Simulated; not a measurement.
# C3H6ClNO3Zr: one molecule under many settings

Aim: run C3H6ClNO3Zr under a spread of inputs, and see what each costs and gives.

The runs use an electronic-structure code, Gaussian basis; the settings change from run to run.

1 further run of the same task is left out (for a known fault of the program).

### 1 The relaxed structure

The structure was relaxed beforehand with PBE0-D4 in a triple-zeta def2 set. Zr takes a core potential in def2 sets; no spin-orbit term is included.

15 atoms, charge 0, spin multiplicity 1.

Atoms are counted from 1 here; the program's logs count them from 0.

Bond lengths: C1–O2 1.393 Å, C1–H10 1.094 Å, C1–H11 1.094 Å, C1–H12 1.094 Å, O2–Zr3 1.893 Å, Zr3–Cl4 2.372 Å, Zr3–N5 2.054 Å, Zr3–O8 1.893 Å, N5–C6 1.200 Å, C6–O7 1.167 Å, O8–C9 1.393 Å, C9–H13 1.094 Å, C9–H14 1.094 Å, C9–H15 1.094 Å. Angles: O2–C1–H10 110.1°, O2–C1–H11 110.1°, O2–C1–H12 110.5°, H10–C1–H11 108.7°, H10–C1–H12 108.7°, H11–C1–H12 108.7°, C1–O2–Zr3 174.4°, O2–Zr3–Cl4 109.1°, O2–Zr3–N5 108.8°, O2–Zr3–O8 109.9°, Cl4–Zr3–N5 111.1°, Cl4–Zr3–O8 109.1°, N5–Zr3–O8 108.8°, Zr3–N5–C6 177.6°, N5–C6–O7 179.9°, Zr3–O8–C9 174.5°, O8–C9–H13 110.5°, O8–C9–H14 110.1° and more.

### 2 r2SCAN/cc-pVTZ-DK

Options: the search for lower states set to full.

Input file in.yaml:

```yaml
crystal:
  periodic: [false, false, false]
  atoms:
    - {symbol: C, position_ang: [2.164204, -1.173714, -1.483169]}
    - {symbol: O, position_ang: [0.942397, -0.578445, -1.178299]}
    - {symbol: Zr, position_ang: [-0.714846, 0.136330, -0.606115]}
    - {symbol: Cl, position_ang: [-2.451221, -0.752699, -1.955117]}
    - {symbol: N, position_ang: [-0.640073, 2.183705, -0.753557]}
    - {symbol: C, position_ang: [-0.556277, 3.379666, -0.809717]}
    - {symbol: O, position_ang: [-0.476766, 4.542160, -0.865561]}
    - {symbol: O, position_ang: [-1.029589, -0.335148, 1.200369]}
    - {symbol: C, position_ang: [-1.154510, -0.763120, 2.519975]}
    - {symbol: H, position_ang: [2.879464, -0.414930, -1.813909]}
    - {symbol: H, position_ang: [2.035040, -1.906444, -2.285111]}
    - {symbol: H, position_ang: [2.573047, -1.682476, -0.604801]}
    - {symbol: H, position_ang: [-0.285044, -1.358677, 2.814144]}
    - {symbol: H, position_ang: [-2.053927, -1.375312, 2.632275]}
    - {symbol: H, position_ang: [-1.231898, 0.099105, 3.188582]}
basis:
  gaussian: {orbitals: cc-pVTZ-DK}
hamiltonian: {xc: {name: r2SCAN}}
scf: {lower_state_search: full}
output: {forces: true}
```

Launch:

```
$ dft run in.yaml --threads 2 --pin off --events-out ev --progress --plain --max-ram 20480MiB --backend cuda --devices 0, --max-vram 18GiB
```

The program printed:

```text
Functional definition: r2SCAN
  name "r2SCAN"
  cite "Furness, Kaplan, Ning, Perdew & Sun, J. Phys. Chem. Lett. 11, 8208 (2020) doi:10.1021/acs.jpclett.0c02405"
  cite "Furness, Kaplan, Ning, Perdew & Sun, J. Phys. Chem. Lett. 11, 9248 (2020) doi:10.1021/acs.jpclett.0c03077"
  parent r2scan
  parameter k0 = 0.174
  parameter k1 = 0.065
  parameter a1 = 4.9479
  exchange = r2scan_x(k0 = k0, k1 = k1, a1 = a1)
  correlation = r2scan_c
2352 factors; their error is unknown
mean field evaluation 1: about -121309.0949 eV, gradient 1.1e2 eV
mean field evaluation 2: about -121161.8304 eV, gradient 2.9e2 eV
mean field evaluation 4: about -121326.5966 eV, gradient 3.7e1 eV
mean field evaluation 8: about -121329.3215 eV, gradient 4.2e-1 eV
mean field evaluation 16: about -121329.2780 eV, gradient 9.0e-3 eV
mean field evaluation 32: about -121276.8743 eV, gradient 8.8e1 eV
mean field evaluation 64: about -121329.2407 eV, gradient 6.8e0 eV
mean field evaluation 96: about -121329.2780 eV, gradient 8.2e-2 eV
mean field evaluation 128: about -121329.2780 eV, gradient 6.6e-4 eV
mean field -121329.27803060 eV, -4458.7687276860 hartree, gradient 2.3e-5 eV, S^2 0.000000; 4 other end points of the search recorded, 0 dependent functions left out
the calculation of the forces begins
reference -121329.27805421 eV, -4458.7687285538 hartree; 56, 56 occupied and 349, 349 virtual orbitals, 2352 factors
Total energy: -121329.27805421 eV, -4458.7687285538 hartree
Relativity: scalar
Atom 0 at     2.164204    -1.173714    -1.483169 Å, force     0.313385    -0.152520    -0.076269 eV/Å
Atom 1 at     0.942397    -0.578445    -1.178299 Å, force    -0.071156     0.047223     0.000830 eV/Å
Atom 2 at    -0.714846     0.136330    -0.606115 Å, force    -0.080278     0.094544    -0.076556 eV/Å
Atom 3 at    -2.451221    -0.752699    -1.955117 Å, force    -0.119432    -0.065522    -0.092021 eV/Å
Atom 4 at    -0.640073     2.183705    -0.753557 Å, force    -0.023274    -0.313285     0.012770 eV/Å
Atom 5 at    -0.556277     3.379666    -0.809717 Å, force    -0.000086    -0.097183     0.011529 eV/Å
Atom 6 at    -0.476766     4.542160    -0.865561 Å, force     0.034067     0.542207    -0.029076 eV/Å
Atom 7 at    -1.029589    -0.335148     1.200369 Å, force    -0.007841     0.040058    -0.076293 eV/Å
Atom 8 at    -1.154510    -0.763120     2.519975 Å, force    -0.029610    -0.108038     0.333517 eV/Å
Atom 9 at     2.879464    -0.414930    -1.813909 Å, force    -0.013244    -0.014245     0.005541 eV/Å
Atom 10 at     2.035040    -1.906444    -2.285111 Å, force     0.002272     0.014890     0.014899 eV/Å
Atom 11 at     2.573047    -1.682476    -0.604801 Å, force    -0.005454     0.007888    -0.016669 eV/Å
Atom 12 at    -0.285044    -1.358677     2.814144 Å, force    -0.012616     0.007263    -0.001570 eV/Å
Atom 13 at    -2.053927    -1.375312     2.632275 Å, force     0.013113     0.009686    -0.001475 eV/Å
Atom 14 at    -1.231898     0.099105     3.188582 Å, force     0.000156    -0.012963    -0.009157 eV/Å
Dipole moment:     0.541429    -0.602321     0.511304 e Å
```

Run time: 13 s. Hardware: 1 × H100 (card shared with other runs) with 2 threads, shared host; peak host memory 1 GiB.

Largest force 0.544 eV/Å, dipole 4.60 D.

### 3 B2PLYP/def2-SVP

Set apart from the defaults: high accuracy.

in.yaml, as its differences from that of step 2:

```diff
@@ -19,5 +19,4 @@
 basis:
-  gaussian: {orbitals: cc-pVTZ-DK}
-hamiltonian: {xc: {name: r2SCAN}}
-scf: {lower_state_search: full}
-output: {forces: true}
+  gaussian: {orbitals: def2-SVP}
+hamiltonian: {xc: {name: B2PLYP}}
+accuracy: high
```

Launch:

```
$ dft run in.yaml --threads 2 --pin off --events-out ev --progress --plain --max-ram 20480MiB --backend cpu
```

The program printed:

```text
Functional definition: B2PLYP
  name "B2PLYP"
  cite "Grimme, J. Chem. Phys. 124, 034108 (2006) doi:10.1063/1.2148954"
  cite "Becke, Phys. Rev. A 38, 3098 (1988) doi:10.1103/PhysRevA.38.3098"
  cite "Lee, Yang & Parr, Phys. Rev. B 37, 785 (1988) doi:10.1103/PhysRevB.37.785"
  parameter a = 0.53
  parameter c = 0.27
  exchange = (1 - a)*b88_x + a*exact_x
  correlation = (1 - c)*lyp_c + c*(mp2_os + mp2_ss)
4087 factors; integrals over basis functions are off by at most 9.5e-8 eV
mean field evaluation 1: about -24596.0769 eV, gradient 7.4e1 eV
mean field evaluation 2: about -24596.9055 eV, gradient 7.4e1 eV
mean field evaluation 4: about -24606.9306 eV, gradient 1.4e1 eV
mean field evaluation 8: about -24607.3791 eV, gradient 1.8e0 eV
mean field evaluation 16: about -24607.3852 eV, gradient 4.1e-4 eV
mean field -24607.38519500 eV, -904.3047264314 hartree, gradient 6.2e-8 eV, S^2 0.000000; 0 other end points of the search recorded, 0 dependent functions left out
12 core orbitals not correlated: weight in the atoms' cores, before any rotation towards them, 1.000 or more for the frozen orbitals, at most 0.000 for the correlated occupied ones
reference -24607.38523417 eV, -904.3047278711 hartree; 30, 30 occupied and 135, 135 virtual orbitals, 4087 factors
second order -50.13331443 eV of doubles, -0.00000000 eV of singles
Total energy: -24620.92122907 eV, -904.8021665085 hartree
```

It took 28 s on 2 threads, shared host; peak memory 1.2 GiB.

### 4 B97M-V/def2-TZVPD

Set apart from the defaults: charge -1, multiplicity 2, atoms shaken by 0.03 Å.

Input file in.yaml:

```yaml
crystal:
  periodic: [false, false, false]
  atoms:
    - {symbol: C, position_ang: [2.172103, -1.187670, -1.516679]}
    - {symbol: O, position_ang: [0.948104, -0.604055, -1.156507]}
    - {symbol: Zr, position_ang: [-0.720637, 0.149552, -0.621053]}
    - {symbol: Cl, position_ang: [-2.445442, -0.751586, -1.976165]}
    - {symbol: N, position_ang: [-0.595607, 2.142368, -0.718872]}
    - {symbol: C, position_ang: [-0.592855, 3.364217, -0.842313]}
    - {symbol: O, position_ang: [-0.459241, 4.525495, -0.858354]}
    - {symbol: O, position_ang: [-1.076723, -0.361424, 1.224161]}
    - {symbol: C, position_ang: [-1.108904, -0.768318, 2.489267]}
    - {symbol: H, position_ang: [2.858635, -0.423557, -1.842609]}
    - {symbol: H, position_ang: [2.074614, -1.959076, -2.234676]}
    - {symbol: H, position_ang: [2.506943, -1.742594, -0.589631]}
    - {symbol: H, position_ang: [-0.354200, -1.359067, 2.813640]}
    - {symbol: H, position_ang: [-2.098904, -1.403306, 2.636935]}
    - {symbol: H, position_ang: [-1.308375, 0.121541, 3.195577]}
basis:
  gaussian: {orbitals: def2-TZVPD}
total_charge: -1
magnetization: {spin_polarized: true, initial_magnetization: 1}
hamiltonian: {xc: {name: B97M-V}}
output: {forces: true}
```

Launch:

```
$ dft run in.yaml --threads 2 --pin off --events-out ev --progress --plain --max-ram 20480MiB --backend cuda --devices 0, --max-vram 18GiB
```

The program printed:

```text
Functional definition: B97M-V
  name "B97M-V"
  cite "Mardirossian & Head-Gordon, J. Chem. Phys. 142, 074111 (2015) doi:10.1063/1.4907719"
  cite "Becke, J. Chem. Phys. 107, 8554 (1997) doi:10.1063/1.475007"
  cite "Vydrov & Van Voorhis, J. Chem. Phys. 133, 244103 (2010) doi:10.1063/1.3521275"
  # Of w^i u^j: cxij and so on, Table III.
  parameter cx00 = 1.000
  parameter cx01 = 1.308
  parameter cx02 = 1.901
  parameter cx10 = 0.416
  parameter cx11 = 3.070
  parameter css00 = 1.000
  parameter css02 = -1.855
  parameter css10 = -5.668
  parameter css32 = -20.497
  parameter css42 = -20.364
  parameter cos00 = 1.000
  parameter cos01 = 1.573
  parameter cos03 = -6.298
  parameter cos10 = 2.535
  parameter cos32 = -6.427
  parameter b = 6.0
  parameter c = 0.01
  gx(w, u) = cx00 + cx01*u + cx02*u^2 + (cx10 + cx11*u)*w
  gss(w, u) = css00 + css02*u^2 + css10*w + (css32*w^3 + css42*w^4)*u^2
  gos(w, u) = cos00 + cos01*u + cos03*u^3 + cos10*w + cos32*w^3*u^2
  exchange = spin_sum(e_x_unif_s*gx(b97_w, b97_u_x))
  correlation = spin_sum(e_c_pw_mod_same_spin*gss(b97_w, b97_u_same))
      + integral(e_c_pw_mod_opposite_spin*gos(b97_w_opposite, b97_u_opposite)) + vv10(b, c)
2160 factors; their error is unknown
mean field evaluation 1: about -24633.7804 eV, gradient 6.2e1 eV
mean field evaluation 2: about -24519.6965 eV, gradient 1.6e2 eV
mean field evaluation 4: about -24645.2273 eV, gradient 2.7e1 eV
mean field evaluation 8: about -24649.6115 eV, gradient 3.0e0 eV
mean field evaluation 16: about -24649.6895 eV, gradient 6.5e-2 eV
mean field evaluation 32: about -24649.6466 eV, gradient 3.5e-5 eV
mean field evaluation 64: about -24649.2633 eV, gradient 1.9e0 eV
mean field -24649.64656332 eV, -905.8578030714 hartree, gradient 1.0e-5 eV, S^2 0.752298; 10 other end points of the search recorded, 0 dependent functions left out
the calculation of the forces begins
reference -24649.64666091 eV, -905.8578066580 hartree; 43, 42 occupied and 365, 366 virtual orbitals, 2160 factors
Total energy: -24649.64666091 eV, -905.8578066580 hartree
Atom 0 at     2.172103    -1.187670    -1.516679 Å, force    -0.566879    -0.226664     2.650114 eV/Å
Atom 1 at     0.948104    -0.604055    -1.156507 Å, force     0.241192    -0.306484    -0.633863 eV/Å
Atom 2 at    -0.720637     0.149552    -0.621053 Å, force     0.989130    -1.257600     1.454507 eV/Å
Atom 3 at    -2.445442    -0.751586    -1.976165 Å, force    -0.785223    -0.067028    -0.642469 eV/Å
Atom 4 at    -0.595607     2.142368    -0.718872 Å, force    -0.278345     3.267655    -0.548888 eV/Å
Atom 5 at    -0.592855     3.364217    -0.842313 Å, force    -0.111918    -2.547833     0.130736 eV/Å
Atom 6 at    -0.459241     4.525495    -0.858354 Å, force     0.111649     0.721821     0.033242 eV/Å
Atom 7 at    -1.076723    -0.361424     1.224161 Å, force     0.644994     0.473372    -2.100934 eV/Å
Atom 8 at    -1.108904    -0.768318     2.489267 Å, force    -5.671400     1.433163     1.629586 eV/Å
Atom 9 at     2.858635    -0.423557    -1.842609 Å, force     0.453591     0.146603    -0.010874 eV/Å
Atom 10 at     2.074614    -1.959076    -2.234676 Å, force    -0.395060    -0.549195    -1.150376 eV/Å
Atom 11 at     2.506943    -1.742594    -0.589631 Å, force     0.342830     0.799785    -0.917985 eV/Å
Atom 12 at    -0.354200    -1.359067     2.813640 Å, force     2.704487    -1.578904     0.846380 eV/Å
Atom 13 at    -2.098904    -1.403306     2.636935 Å, force     1.621634     0.794874    -0.048218 eV/Å
Atom 14 at    -1.308375     0.121541     3.195577 Å, force     0.699319    -1.103564    -0.690958 eV/Å
Dipole moment:     0.132611    -0.442671     0.203760 e Å
```

It took 28 s on 1 × H100 (card shared with other runs) with 2 threads, shared host; peak host memory 1.4 GiB.

Largest force 6.072 eV/Å, ⟨S²⟩ 0.752.

### 5 B2GP-PLYP/def2-TZVP

Set apart from the defaults: finite nuclei, a point charge of -1.00 e beside it.

Input file in.yaml:

```yaml
crystal:
  periodic: [false, false, false]
  atoms:
    - {symbol: C, position_ang: [2.164204, -1.173714, -1.483169]}
    - {symbol: O, position_ang: [0.942397, -0.578445, -1.178299]}
    - {symbol: Zr, position_ang: [-0.714846, 0.136330, -0.606115]}
    - {symbol: Cl, position_ang: [-2.451221, -0.752699, -1.955117]}
    - {symbol: N, position_ang: [-0.640073, 2.183705, -0.753557]}
    - {symbol: C, position_ang: [-0.556277, 3.379666, -0.809717]}
    - {symbol: O, position_ang: [-0.476766, 4.542160, -0.865561]}
    - {symbol: O, position_ang: [-1.029589, -0.335148, 1.200369]}
    - {symbol: C, position_ang: [-1.154510, -0.763120, 2.519975]}
    - {symbol: H, position_ang: [2.879464, -0.414930, -1.813909]}
    - {symbol: H, position_ang: [2.035040, -1.906444, -2.285111]}
    - {symbol: H, position_ang: [2.573047, -1.682476, -0.604801]}
    - {symbol: H, position_ang: [-0.285044, -1.358677, 2.814144]}
    - {symbol: H, position_ang: [-2.053927, -1.375312, 2.632275]}
    - {symbol: H, position_ang: [-1.231898, 0.099105, 3.188582]}
basis:
  gaussian: {orbitals: def2-TZVP, nuclear_model: gaussian, point_charges: [{charge: -1.00, position_ang: [5.439, -0.829, 0.901]}]}
hamiltonian: {xc: {name: B2GP-PLYP}}
output: {forces: true}
```

Launch:

```
$ dft run in.yaml --threads 2 --pin off --events-out ev --progress --plain --max-ram 20480MiB --backend cpu
```

The program printed:

```text
Functional definition: B2GP-PLYP
  name "B2GP-PLYP"
  cite "Karton, Tarnopolsky, Lamère, Schatz & Martin, J. Phys. Chem. A 112, 12868 (2008) doi:10.1021/jp801805p"
  cite "Becke, Phys. Rev. A 38, 3098 (1988) doi:10.1103/PhysRevA.38.3098"
  cite "Lee, Yang & Parr, Phys. Rev. B 37, 785 (1988) doi:10.1103/PhysRevB.37.785"
  parameter a = 0.65
  parameter c = 0.36
  exchange = (1 - a)*b88_x + a*exact_x
  correlation = (1 - c)*lyp_c + c*(mp2_os + mp2_ss)
2284 factors; integrals over basis functions are off by at most 1.3e-3 eV
mean field evaluation 1: about -24605.2076 eV, gradient 7.9e1 eV
mean field evaluation 2: about -24605.5243 eV, gradient 7.9e1 eV
mean field evaluation 4: about -24616.1452 eV, gradient 1.4e1 eV
mean field evaluation 8: about -24616.5267 eV, gradient 1.6e0 eV
mean field evaluation 16: about -24616.5313 eV, gradient 1.2e-3 eV
mean field -24616.53129032 eV, -904.6408392351 hartree, gradient 6.3e-6 eV, S^2 0.000000; 0 other end points of the search recorded, 0 dependent functions left out
12 core orbitals not correlated: weight in the atoms' cores, before any rotation towards them, 1.000 or more for the frozen orbitals, at most 0.000 for the correlated occupied ones
reference -24616.53147779 eV, -904.6408461244 hartree; 30, 30 occupied and 288, 288 virtual orbitals, 2284 factors
second order -58.77442556 eV of doubles, -0.00000000 eV of singles
the calculation of the forces begins
Total energy: -24637.69027099 eV, -905.4184174325 hartree
Atom 0 at     2.164204    -1.173714    -1.483169 Å, force     1.013145    -0.447207    -0.054238 eV/Å
Atom 1 at     0.942397    -0.578445    -1.178299 Å, force    -1.055626     0.391483     0.084192 eV/Å
Atom 2 at    -0.714846     0.136330    -0.606115 Å, force     0.948515    -0.329347    -0.062245 eV/Å
Atom 3 at    -2.451221    -0.752699    -1.955117 Å, force    -0.356335    -0.142243    -0.247076 eV/Å
Atom 4 at    -0.640073     2.183705    -0.753557 Å, force    -0.116059     0.231084    -0.050640 eV/Å
Atom 5 at    -0.556277     3.379666    -0.809717 Å, force     0.027160    -0.557366     0.040941 eV/Å
Atom 6 at    -0.476766     4.542160    -0.865561 Å, force     0.016435     0.768323    -0.045155 eV/Å
Atom 7 at    -1.029589    -0.335148     1.200369 Å, force    -0.203578     0.014379     0.085305 eV/Å
Atom 8 at    -1.154510    -0.763120     2.519975 Å, force     0.053015    -0.158744     0.407828 eV/Å
Atom 9 at     2.879464    -0.414930    -1.813909 Å, force    -0.110377    -0.149974     0.186462 eV/Å
Atom 10 at     2.035040    -1.906444    -2.285111 Å, force    -0.100117     0.099902     0.051519 eV/Å
Atom 11 at     2.573047    -1.682476    -0.604801 Å, force     0.042109     0.249200    -0.150130 eV/Å
Atom 12 at    -0.285044    -1.358677     2.814144 Å, force    -0.101047     0.103138    -0.054488 eV/Å
Atom 13 at    -2.053927    -1.375312     2.632275 Å, force     0.077975     0.064490    -0.024807 eV/Å
Atom 14 at    -1.231898     0.099105     3.188582 Å, force     0.020215    -0.094739    -0.083431 eV/Å
Dipole moment:     0.917368    -0.754184     0.596016 e Å
```

It took 81 s on 2 threads, shared host; peak memory 1.4 GiB.

Largest force 1.129 eV/Å, dipole 6.38 D.

### 6 BHLYP/def2-TZVPD

Options: atoms shaken by 0.08 Å, high accuracy.

Input file in.yaml:

```yaml
crystal:
  periodic: [false, false, false]
  atoms:
    - {symbol: C, position_ang: [2.209368, -1.229966, -1.394244]}
    - {symbol: O, position_ang: [0.796945, -0.578671, -1.186451]}
    - {symbol: Zr, position_ang: [-0.780717, 0.128387, -0.439093]}
    - {symbol: Cl, position_ang: [-2.613639, -0.779462, -1.887915]}
    - {symbol: N, position_ang: [-0.598950, 2.191783, -0.668742]}
    - {symbol: C, position_ang: [-0.596720, 3.551527, -0.949116]}
    - {symbol: O, position_ang: [-0.501523, 4.516371, -0.716156]}
    - {symbol: O, position_ang: [-0.957602, -0.463480, 1.301327]}
    - {symbol: C, position_ang: [-1.064288, -0.695017, 2.434089]}
    - {symbol: H, position_ang: [2.808660, -0.437261, -1.684518]}
    - {symbol: H, position_ang: [2.049097, -1.969793, -2.242173]}
    - {symbol: H, position_ang: [2.545777, -1.715681, -0.605603]}
    - {symbol: H, position_ang: [-0.226573, -1.227239, 2.679892]}
    - {symbol: H, position_ang: [-2.051468, -1.282232, 2.609941]}
    - {symbol: H, position_ang: [-1.232977, 0.089380, 3.259133]}
basis:
  gaussian: {orbitals: def2-TZVPD}
hamiltonian: {xc: {name: BHLYP}}
accuracy: high
```

Launch:

```
$ dft run in.yaml --threads 2 --pin off --events-out ev --progress --plain --max-ram 20480MiB --backend cuda --devices 0, --max-vram 18GiB
```

The program printed:

```text
Functional definition: BHLYP
  name "BHLYP"
  cite "Becke, J. Chem. Phys. 98, 1372 (1993) doi:10.1063/1.464304"
  cite "Becke, Phys. Rev. A 38, 3098 (1988) doi:10.1103/PhysRevA.38.3098"
  cite "Lee, Yang & Parr, Phys. Rev. B 37, 785 (1988) doi:10.1103/PhysRevB.37.785"
  parameter a = 0.5
  exchange = (1 - a)*b88_x + a*exact_x
  correlation = lyp_c
6613 factors; integrals over basis functions are off by at most 6.1e-8 eV
mean field evaluation 1: about -24625.1563 eV, gradient 9.3e1 eV
mean field evaluation 2: about -24604.5192 eV, gradient 1.4e2 eV
mean field evaluation 4: about -24640.2903 eV, gradient 8.2e0 eV
mean field evaluation 8: about -24640.5476 eV, gradient 1.2e0 eV
mean field evaluation 16: about -24640.5502 eV, gradient 7.1e-4 eV
mean field -24640.55016048 eV, -905.5235164329 hartree, gradient 2.9e-8 eV, S^2 0.000000; 0 other end points of the search recorded, 0 dependent functions left out
reference -24640.55020511 eV, -905.5235180729 hartree; 42, 42 occupied and 366, 366 virtual orbitals, 6613 factors
Total energy: -24640.55020511 eV, -905.5235180729 hartree
```

It took 13 s on 1 × H100 (card shared with other runs) with 2 threads, shared host; peak host memory 1.6 GiB.

(Part 1 of 2 ends here.)

Hardware used for the timed runs behind this: 2 threads (processor not recorded), plus one NVIDIA H100 GPU for 3 of the runs. Some GPUs were shared with other jobs. The program was a development build.
